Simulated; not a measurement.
# C₃H₉BO: single points with varied inputs, part 2 of 2

Gaussian basis; the settings change from run to run. Earlier steps stand in the parts before.

### Step 6. PBE/aug-pcseg-2

Set apart from the defaults: high accuracy.

Input file in.yaml:

```yaml
crystal:
  periodic: [false, false, false]
  atoms:
    - {symbol: B, position_ang: [-1.221839, 0.919649, -0.424859]}
    - {symbol: C, position_ang: [-0.070674, 0.000225, 0.073527]}
    - {symbol: C, position_ang: [1.327336, 0.509239, 0.258315]}
    - {symbol: C, position_ang: [-0.349315, -1.314509, 0.735039]}
    - {symbol: O, position_ang: [-0.406094, -0.142588, -1.412271]}
    - {symbol: H, position_ang: [-2.359973, 0.572156, -0.305841]}
    - {symbol: H, position_ang: [-0.960947, 2.051821, -0.727935]}
    - {symbol: H, position_ang: [1.498981, 1.432563, -0.300885]}
    - {symbol: H, position_ang: [2.079955, -0.235544, -0.025356]}
    - {symbol: H, position_ang: [1.479377, 0.744564, 1.314625]}
    - {symbol: H, position_ang: [-0.348199, -1.168400, 1.818424]}
    - {symbol: H, position_ang: [-1.331087, -1.693727, 0.451546]}
    - {symbol: H, position_ang: [0.409152, -2.066558, 0.493280]}
    - {symbol: H, position_ang: [0.240428, 0.362006, -1.918809]}
basis:
  gaussian: {orbitals: aug-pcseg-2}
hamiltonian: {xc: {name: PBE}}
accuracy: high
output: {forces: true}
```

Command:

```
dft run in.yaml --threads 4 --pin off --events-out ev --progress --plain --max-ram 10444MiB
```

The log of the run, shortened:

```text
Functional definition: PBE
  name "PBE"
  cite "Perdew, Burke & Ernzerhof, Phys. Rev. Lett. 77, 3865 (1996) doi:10.1103/PhysRevLett.77.3865"
  parent pbe
[...]
6418 factors; integrals over basis functions are off by at most 3.5e-9 eV
[...]
mean field -5975.02224405 eV, -219.5780174533 hartree, gradient 8.8e-8 eV, S^2 0.000000; 0 other end points of the search recorded, 0 dependent functions left out
[...]
reference -5975.02225185 eV, -219.5780177400 hartree; 20, 20 occupied and 417, 417 virtual orbitals, 6418 factors
Total energy: -5975.02225185 eV, -219.5780177400 hartree
Atom 0 at    -1.221839     0.919649    -0.424859 Å, force    -0.183292     0.200917     0.033021 eV/Å
Atom 1 at    -0.070674     0.000225     0.073527 Å, force     0.119500     0.048098     0.368969 eV/Å
Atom 2 at     1.327336     0.509239     0.258315 Å, force     0.022894     0.011687    -0.004489 eV/Å
[...]
Atom 4 at    -0.406094    -0.142588    -1.412271 Å, force    -0.375516    -0.426779    -0.368227 eV/Å
Atom 5 at    -2.359973     0.572156    -0.305841 Å, force    -0.118875    -0.030591     0.011011 eV/Å
Atom 6 at    -0.960947     2.051821    -0.727935 Å, force     0.017279     0.111288    -0.026716 eV/Å
Atom 7 at     1.498981     1.432563    -0.300885 Å, force     0.045220     0.188121    -0.100381 eV/Å
Atom 8 at     2.079955    -0.235544    -0.025356 Å, force     0.169944    -0.145658    -0.042891 eV/Å
Atom 9 at     1.479377     0.744564     1.314625 Å, force     0.051444     0.055464     0.208579 eV/Å
Atom 10 at    -0.348199    -1.168400     1.818424 Å, force    -0.007543     0.013601     0.212641 eV/Å
Atom 11 at    -1.331087    -1.693727     0.451546 Å, force    -0.196080    -0.088822    -0.038384 eV/Å
Atom 12 at     0.409152    -2.066558     0.493280 Å, force     0.150869    -0.166210    -0.032085 eV/Å
Atom 13 at     0.240428     0.362006    -1.918809 Å, force     0.316476     0.263257    -0.228264 eV/Å
Dipole moment:     0.525053    -0.126260    -0.019669 e Å
```

Run time: 24 s. Hardware: 4 threads of AMD EPYC 9R45, shared host; peak memory 5.1 GiB.

Largest force 0.677 eV/Å, dipole 2.60 D.

### Step 7. PBE0-DH/def2-mTZVPP

Options: multiplicity 3, density fitting with def2-universal-jkfit.

Edit in.yaml of step 6 so:

```diff
@@ -18,5 +18,4 @@
 basis:
-  gaussian: {orbitals: aug-pcseg-2}
-hamiltonian: {xc: {name: PBE}}
-accuracy: high
-output: {forces: true}
+  gaussian: {orbitals: def2-mTZVPP, fitting: {mean_field: def2-universal-jkfit}}
+magnetization: {spin_polarized: true, initial_magnetization: 2}
+hamiltonian: {xc: {name: PBE0-DH}}
```

Same command.

The log of the run, shortened:

```text
Functional definition: PBE0-DH
  name "PBE0-DH"
  cite "Brémond & Adamo, J. Chem. Phys. 135, 024106 (2011) doi:10.1063/1.3604569"
  cite "Perdew, Burke & Ernzerhof, Phys. Rev. Lett. 77, 3865 (1996) doi:10.1103/PhysRevLett.77.3865"
[...]
539 factors; integrals over basis functions are off by at most 8.8e-1 eV
[...]
mean field -5965.31355109 eV, -219.2212295680 hartree, gradient 7.0e-6 eV, S^2 2.008430; 6 other end points of the search recorded, 0 dependent functions left out
5 core orbitals not correlated: weight in the atoms' cores, before any rotation towards them, 1.000 or more for the frozen orbitals, at most 0.000 for the correlated occupied ones
reference -5965.31357527 eV, -219.2212304563 hartree; 16, 14 occupied and 124, 126 virtual orbitals, 539 factors
second order -26.03925885 eV of doubles, -0.00000000 eV of singles
Total energy: -5968.56848262 eV, -219.3408460954 hartree
```

Wall time 2.1 s (4 threads of AMD EPYC 9R45, shared host); peak memory 0.27 GiB.

⟨S²⟩ 2.008.

### Step 8. rPW86-PBE/aug-cc-pVDZ

Options: multiplicity 3, a grid of angular degree 23, rVV10 dispersion.

Edit in.yaml of step 7 so:

```diff
@@ -18,4 +18,5 @@
 basis:
-  gaussian: {orbitals: def2-mTZVPP, fitting: {mean_field: def2-universal-jkfit}}
+  gaussian: {orbitals: aug-cc-pVDZ, final_grid: {core_spheres: 8, valence_spheres: 7, degree: 23}}
 magnetization: {spin_polarized: true, initial_magnetization: 2}
-hamiltonian: {xc: {name: PBE0-DH}}
+hamiltonian: {xc: {name: rPW86-PBE}, dispersion: rvv10}
+output: {forces: true}
```

The command is unchanged.

The log of the run, shortened:

```text
Functional definition: rPW86-PBE+rVV10
  name "rPW86-PBE+rVV10"
  cite "Murray, Lee & Langreth, J. Chem. Theory Comput. 5, 2754 (2009) doi:10.1021/ct900365q"
  cite "Perdew, Burke & Ernzerhof, Phys. Rev. Lett. 77, 3865 (1996) doi:10.1103/PhysRevLett.77.3865"
  cite "Vydrov & Van Voorhis, J. Chem. Phys. 133, 244103 (2010) doi:10.1063/1.3521275"
  cite "Sabatini, Gorni & de Gironcoli, Phys. Rev. B 87, 041108(R) (2013) doi:10.1103/PhysRevB.87.041108"
  parent "pbe"
[...]
1652 factors; their error is unknown
[...]
mean field -5984.70816978 eV, -219.9339686585 hartree, gradient 2.1e-5 eV, S^2 2.002675; 8 other end points of the search recorded, 0 dependent functions left out
[...]
reference -5984.70837024 eV, -219.9339760253 hartree; 21, 19 occupied and 175, 177 virtual orbitals, 1652 factors
Total energy: -5984.70837024 eV, -219.9339760253 hartree
[...]
Atom 4 at    -0.406094    -0.142588    -1.412271 Å, force    -1.517019    -1.619631     0.489258 eV/Å
Atom 5 at    -2.359973     0.572156    -0.305841 Å, force    -0.092526    -0.364556     0.814901 eV/Å
Atom 6 at    -0.960947     2.051821    -0.727935 Å, force     0.098182    -0.020220     0.161501 eV/Å
Atom 7 at     1.498981     1.432563    -0.300885 Å, force     0.158812     0.149669    -0.257447 eV/Å
Atom 8 at     2.079955    -0.235544    -0.025356 Å, force     0.033609    -0.323113    -0.207712 eV/Å
Atom 9 at     1.479377     0.744564     1.314625 Å, force     0.224035    -0.029394     0.743170 eV/Å
Atom 10 at    -0.348199    -1.168400     1.818424 Å, force     0.090783    -0.083669     0.611137 eV/Å
Atom 11 at    -1.331087    -1.693727     0.451546 Å, force    -0.278917    -0.236654    -0.120585 eV/Å
Atom 12 at     0.409152    -2.066558     0.493280 Å, force     0.353130    -0.012343    -0.267903 eV/Å
Atom 13 at     0.240428     0.362006    -1.918809 Å, force     2.055693     1.455679    -2.205419 eV/Å
Dipole moment:     0.195612    -0.326755     0.927066 e Å
```

Wall time 6.5 s (4 threads of AMD EPYC 9R45, shared host); peak memory 0.49 GiB.

Largest force 5.371 eV/Å, dipole 4.81 D, ⟨S²⟩ 2.003.

### Step 9. SPW92/def2-TZVPD

Options: unrestricted orbitals, high accuracy.

Edit in.yaml of step 8 so:

```diff
@@ -18,5 +18,5 @@
 basis:
-  gaussian: {orbitals: aug-cc-pVDZ, final_grid: {core_spheres: 8, valence_spheres: 7, degree: 23}}
-magnetization: {spin_polarized: true, initial_magnetization: 2}
-hamiltonian: {xc: {name: rPW86-PBE}, dispersion: rvv10}
-output: {forces: true}
+  gaussian: {orbitals: def2-TZVPD}
+magnetization: {spin_polarized: true, initial_magnetization: 0}
+hamiltonian: {xc: {name: SPW92}}
+accuracy: high
```

The command is unchanged.

The log of the run:

```text
Functional definition: SPW92
  name "SPW92"
  cite "Dirac, Proc. Camb. Phil. Soc. 26, 376 (1930) doi:10.1017/S0305004100016108"
  cite "Slater, Phys. Rev. 81, 385 (1951) doi:10.1103/PhysRev.81.385"
  cite "Perdew & Wang, Phys. Rev. B 45, 13244 (1992) doi:10.1103/PhysRevB.45.13244"
  exchange = slater_x
  correlation = pw_c
4503 factors; integrals over basis functions are off by at most 3.8e-9 eV
mean field evaluation 1: about -5912.7319 eV, gradient 6.0e1 eV
mean field evaluation 2: about -5877.0167 eV, gradient 1.0e2 eV
mean field evaluation 4: about -5929.1023 eV, gradient 1.0e1 eV
mean field evaluation 8: about -5929.5057 eV, gradient 1.7e-1 eV
mean field evaluation 16: about -5929.5059 eV, gradient 2.8e-5 eV
mean field -5929.50589786 eV, -217.9053225830 hartree, gradient 9.0e-8 eV, S^2 0.000000; 0 other end points of the search recorded, 0 dependent functions left out
reference -5929.50590352 eV, -217.9053227910 hartree; 20, 20 occupied and 249, 249 virtual orbitals, 4503 factors
Total energy: -5929.50590352 eV, -217.9053227910 hartree
```

It took 5.5 s on 4 threads of AMD EPYC 9R45, shared host; peak memory 2.2 GiB.

⟨S²⟩ 0.000.

### Step 10. PBEsol/STO-3G

This run has high accuracy.

Edit in.yaml of step 9 so:

```diff
@@ -18,5 +18,5 @@
 basis:
-  gaussian: {orbitals: def2-TZVPD}
-magnetization: {spin_polarized: true, initial_magnetization: 0}
-hamiltonian: {xc: {name: SPW92}}
+  gaussian: {orbitals: STO-3G}
+hamiltonian: {xc: {name: PBEsol}}
 accuracy: high
+output: {forces: true}
```

The command is unchanged.

The log of the run, shortened:

```text
Functional definition: PBEsol
  name "PBEsol"
  cite "Perdew et al., Phys. Rev. Lett. 100, 136406 (2008) doi:10.1103/PhysRevLett.100.136406"
  cite "Perdew, Burke & Ernzerhof, Phys. Rev. Lett. 77, 3865 (1996) doi:10.1103/PhysRevLett.77.3865"
  parent pbesol
[...]
772 factors; integrals over basis functions are off by at most 4.6e-9 eV
[...]
mean field -5873.21073204 eV, -215.8365133972 hartree, gradient 3.9e-8 eV, S^2 0.000000; 0 other end points of the search recorded, 0 dependent functions left out
[...]
reference -5873.21073472 eV, -215.8365134956 hartree; 20, 20 occupied and 14, 14 virtual orbitals, 772 factors
Total energy: -5873.21073472 eV, -215.8365134956 hartree
Atom 0 at    -1.221839     0.919649    -0.424859 Å, force    -0.544702     0.392106    -1.125985 eV/Å
Atom 1 at    -0.070674     0.000225     0.073527 Å, force    -0.071479     0.533178    -0.158346 eV/Å
[...]
Atom 4 at    -0.406094    -0.142588    -1.412271 Å, force    -3.798127    -1.964280     1.693307 eV/Å
Atom 5 at    -2.359973     0.572156    -0.305841 Å, force     0.614519     0.200796    -0.007879 eV/Å
Atom 6 at    -0.960947     2.051821    -0.727935 Å, force    -0.179678    -0.652964     0.221564 eV/Å
Atom 7 at     1.498981     1.432563    -0.300885 Å, force     0.080054     0.399657    -0.283223 eV/Å
Atom 8 at     2.079955    -0.235544    -0.025356 Å, force     0.346715    -0.297094    -0.119508 eV/Å
Atom 9 at     1.479377     0.744564     1.314625 Å, force     0.087327     0.102357     0.515666 eV/Å
Atom 10 at    -0.348199    -1.168400     1.818424 Å, force     0.000489     0.049427     0.508875 eV/Å
Atom 11 at    -1.331087    -1.693727     0.451546 Å, force    -0.496185    -0.185798    -0.168935 eV/Å
Atom 12 at     0.409152    -2.066558     0.493280 Å, force     0.320270    -0.352139    -0.082167 eV/Å
Atom 13 at     0.240428     0.362006    -1.918809 Å, force     2.824952     2.315944    -1.642420 eV/Å
Dipole moment:     0.582928    -0.182060    -0.161439 e Å
```

Run time: 0.65 s. Hardware: 4 threads of AMD EPYC 9R45, shared host.

Largest force 4.599 eV/Å, dipole 3.03 D.

### Step 11. All runs side by side

| level | charge | multiplicity | geometry | functions | energy (eV) | time |
| --- | --- | --- | --- | --- | --- | --- |
| B2PLYP/6-31G | -1 | 2 | shaken | 63 | -5965.630 | 0.75 s |
| B97/STO-3G | 0 | 3 | shaken | 34 | -5898.463 | 0.85 s |
| revPBE0/cc-pVTZ-DK | 1 | 2 | shaken | 276 | -5967.374 | 3.8 s |
| RPA/pcseg-2 | 0 | 1 | relaxed | 276 | -5972.884 | 1.7 s |
| PBE/aug-pcseg-2 | 0 | 1 | relaxed | 437 | -5975.022 | 24 s |
| PBE0-DH/def2-mTZVPP | 0 | 3 | relaxed | 145 | -5968.568 | 2.1 s |
| rPW86-PBE/aug-cc-pVDZ | 0 | 3 | relaxed | 196 | -5984.708 | 6.5 s |
| SPW92/def2-TZVPD | 0 | 1 | relaxed | 269 | -5929.506 | 5.5 s |
| PBEsol/STO-3G | 0 | 1 | relaxed | 34 | -5873.211 | 0.65 s |

### Step 12. Summary of results

What follows sums up all 2 parts.

| quantity | value |
| --- | --- |
| runs | 9 |
| quickest | PBEsol/STO-3G, 0.65 s |
| slowest | PBE/aug-pcseg-2, 24 s |
| spread of total energies, same state and geometry | 101.8 eV |
| dipole, same state and geometry | 2.60 to 3.03 D |

What this shows: PBE/aug-pcseg-2 took 36 times as long as PBEsol/STO-3G. The jobs differ in tasks and options as well as level. The totals spread over 102 eV; they can't be compared across methods or bases. At the PBE0-D4/def2-TZVP geometry and in the same state, the sound runs without point charges leave forces up to 4.60 eV/Å (PBEsol/STO-3G).
